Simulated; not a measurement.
Molecular dynamics of Rb3FeO3

The input (input.yaml):

```yaml
accuracy: low
crystal:
  lattice:
    - [7.716853, 0.0, 0.0]
    - [0.0, 6.889256, 0.0]
    - [-0.993518, 0.0, 11.013367]
  atoms:
    - { symbol: Rb, position: [0.64236164, 0.84268979, 0.51517428] }
    - { symbol: Rb, position: [0.04706969, 0.1103108, 0.64535784] }
    - { symbol: Rb, position: [0.61219576, 0.36711388, 0.69992239] }
    - { symbol: Rb, position: [0.40039193, 0.83604744, 0.83982954] }
    - { symbol: Rb, position: [1.01688024, 0.6476932, 0.80909143] }
    - { symbol: Rb, position: [0.35125011, 0.34265147, 0.94397984] }
    - { symbol: Rb, position: [0.70529043, 0.62922108, 0.06386825] }
    - { symbol: Rb, position: [0.01319449, 0.33858111, 0.1845906] }
    - { symbol: Rb, position: [0.60053479, 0.1432698, 0.20324461] }
    - { symbol: Rb, position: [0.36444296, 0.64458469, 0.30118834] }
    - { symbol: Rb, position: [0.96595168, 0.88008462, 0.3494787] }
    - { symbol: Rb, position: [0.31678745, 0.17885786, 0.44973241] }
    - { symbol: Fe, position: [0.16474167, 0.59301876, 0.55399185], spin: 2.5 }
    - { symbol: Fe, position: [0.83526558, 0.08358394, 0.93025218], spin: 2.5 }
    - { symbol: Fe, position: [0.14837802, 0.90149282, 0.07577272], spin: 2.5 }
    - { symbol: Fe, position: [0.83308198, 0.45604328, 0.43856529], spin: 2.5 }
    - { symbol: O, position: [0.28122839, 0.82864643, 0.5660703] }
    - { symbol: O, position: [0.91447597, 0.61894059, 0.55921376] }
    - { symbol: O, position: [0.26506385, 0.4733903, 0.67210424] }
    - { symbol: O, position: [0.71319401, 0.91852412, 0.80972151] }
    - { symbol: O, position: [0.11408849, -0.00682453, 0.91433662] }
    - { symbol: O, position: [0.74695255, 0.33005181, 0.91391731] }
    - { symbol: O, position: [0.19627965, 0.63809797, 0.04865328] }
    - { symbol: O, position: [0.86838902, 0.94947921, 0.10122963] }
    - { symbol: O, position: [0.25987188, 0.04669424, 0.2136669] }
    - { symbol: O, position: [0.67954772, 0.56468953, 0.31370711] }
    - { symbol: O, position: [0.0715557, 0.51999035, 0.38276987] }
    - { symbol: O, position: [0.75985139, 0.20693329, 0.48040076] }
magnetization:
  spin_polarized: true
basis:
  ecutwfc: 420.0
kpoints:
  mp_grid: { grid: [2, 2, 1] }
hamiltonian:
  xc: pbe
scf:
  occupations: { method: fermi_dirac, width: 0.05 }
  lower_state_search: "off"
md:
  timestep: 1
  n_steps: 140
  ensemble: nvt_nose_hoover
  temperature: 1950.0
  initial_velocities: maxwell_boltzmann
  seed: 714131
  nose_hoover: { tau: 50.0, chain_length: 1 }
```

Run as:

```bash
$ dft run input.yaml --threads 4 --pin off --max-ram 10240MiB --backend cpu --events-out ev --progress --plain --runs-dir out
```

It goes on from the last frame of an earlier run, with new velocities.

Output, in part (step lines):

```
md step     0: t =     0.00 fs  T =  1950.0 K  F+E_penalty+E_count = -63942.55412953 eV  E_kin = 6.805539 eV  conserved = -63935.74859059 eV  (35 SCF iters)
md step     1: t =     1.00 fs  T =  1932.8 K  F+E_penalty+E_count = -63942.49404056 eV  E_kin = 6.745492 eV  conserved = -63935.74855433 eV  (23 SCF iters)
md step     2: t =     2.00 fs  T =  1911.5 K  F+E_penalty+E_count = -63942.41937722 eV  E_kin = 6.671088 eV  conserved = -63935.74834950 eV  (27 SCF iters)
md step     3: t =     3.00 fs  T =  1886.7 K  F+E_penalty+E_count = -63942.33300281 eV  E_kin = 6.584655 eV  conserved = -63935.74856821 eV  (27 SCF iters)
md step     4: t =     4.00 fs  T =  1858.8 K  F+E_penalty+E_count = -63942.23528956 eV  E_kin = 6.487162 eV  conserved = -63935.74867643 eV  (21 SCF iters)
md step     5: t =     5.00 fs  T =  1827.6 K  F+E_penalty+E_count = -63942.12592952 eV  E_kin = 6.378317 eV  conserved = -63935.74872503 eV  (21 SCF iters)
md step     6: t =     6.00 fs  T =  1793.3 K  F+E_penalty+E_count = -63942.00535499 eV  E_kin = 6.258631 eV  conserved = -63935.74870989 eV  (20 SCF iters)
md step     7: t =     7.00 fs  T =  1756.3 K  F+E_penalty+E_count = -63941.87486520 eV  E_kin = 6.129524 eV  conserved = -63935.74858046 eV  (20 SCF iters)
[... lines left out ...]
```

The steps, from the saved trajectory:

| time (fs) | T (K) | potential energy less start (eV) | conserved less start (meV/atom) |
| --- | --- | --- | --- |
| 0 | 1950 | 0.000 | 0.00 |
| 4 | 1859 | 0.319 | 0.00 |
| 8 | 1717 | 0.817 | 0.01 |
| 12 | 1590 | 1.274 | -0.04 |
| 16 | 1537 | 1.484 | -0.01 |
| 20 | 1569 | 1.408 | -0.04 |
| 24 | 1627 | 1.260 | -0.07 |
| 28 | 1654 | 1.235 | -0.09 |
| 32 | 1621 | 1.428 | -0.08 |
| 36 | 1540 | 1.800 | -0.05 |
| 40 | 1468 | 2.152 | -0.01 |
| 44 | 1478 | 2.228 | -0.01 |
| 48 | 1580 | 2.002 | -0.05 |
| 52 | 1678 | 1.815 | -0.08 |
| 56 | 1690 | 1.947 | -0.10 |
| 60 | 1602 | 2.433 | -0.04 |
| 64 | 1514 | 2.920 | 0.00 |
| 68 | 1503 | 3.146 | 0.00 |
| 72 | 1568 | 3.126 | -0.01 |
| 76 | 1672 | 3.000 | -0.03 |
| 80 | 1770 | 2.914 | -0.11 |
| 84 | 1813 | 3.042 | -0.08 |
| 88 | 1824 | 3.292 | -0.05 |
| 92 | 1857 | 3.474 | -0.05 |
| 96 | 1910 | 3.595 | -0.06 |
| 100 | 1975 | 3.688 | -0.02 |
| 104 | 2120 | 3.514 | 0.01 |
| 108 | 2382 | 2.956 | -0.08 |
| 112 | 2587 | 2.611 | -0.18 |
| 116 | 2540 | 3.126 | -0.14 |
| 120 | 2310 | 4.231 | 0.06 |
| 124 | 2228 | 4.774 | 0.10 |
| 128 | 2383 | 4.472 | -0.05 |
| 132 | 2538 | 4.169 | -0.09 |
| 136 | 2585 | 4.221 | -0.04 |
| 140 | 2563 | 4.477 | -0.04 |

All steps were run. The conserved energy stayed within 0.19 meV per atom of its start (net change -0.042 meV per atom), so the integration is sound. A run of 0.14 ps of so small a system gives no equilibrium averages. No Hubbard correction was used and the magnetic state wasn't searched. Limits of this set-up: coarse k mesh, low accuracy level.

Mean squared displacements from the first frame to the last, about the centre of mass: Rb 0.62 Å², Fe 0.25 Å², O 0.57 Å².

Last frame:

```xyz
28
Lattice="7.7169 0.0000 0.0000 0.0000 6.8893 0.0000 -0.9935 0.0000 11.0134" Properties=species:S:1:pos:R:3
Rb 4.174 6.146 6.705
Rb -0.162 0.830 7.315
Rb 4.318 2.084 7.466
Rb 1.894 5.947 8.421
Rb 6.140 4.136 9.382
Rb 1.551 2.331 11.024
Rb 5.371 4.897 0.711
Rb 0.078 2.784 1.846
Rb 4.785 1.220 2.678
Rb 2.999 4.681 3.116
Rb 7.181 5.461 3.739
Rb 1.583 0.900 3.761
Fe 1.300 3.617 6.188
Fe 5.325 0.696 10.271
Fe 1.264 6.468 0.535
Fe 6.370 2.948 4.914
O 1.652 5.239 5.435
O 6.275 3.731 6.761
O 1.396 3.417 8.188
O 4.595 6.415 9.405
O -0.413 0.164 9.856
O 3.921 2.261 10.356
O 1.227 4.773 0.316
O 7.111 7.222 1.170
O 2.460 0.148 1.600
O 5.343 3.549 3.379
O 0.630 2.960 4.500
O 5.590 1.192 5.083
```

The run took 26 min on 4 threads of AMD EPYC 9R14 (Zen 4), on a shared host, peak memory 2.3 GiB.
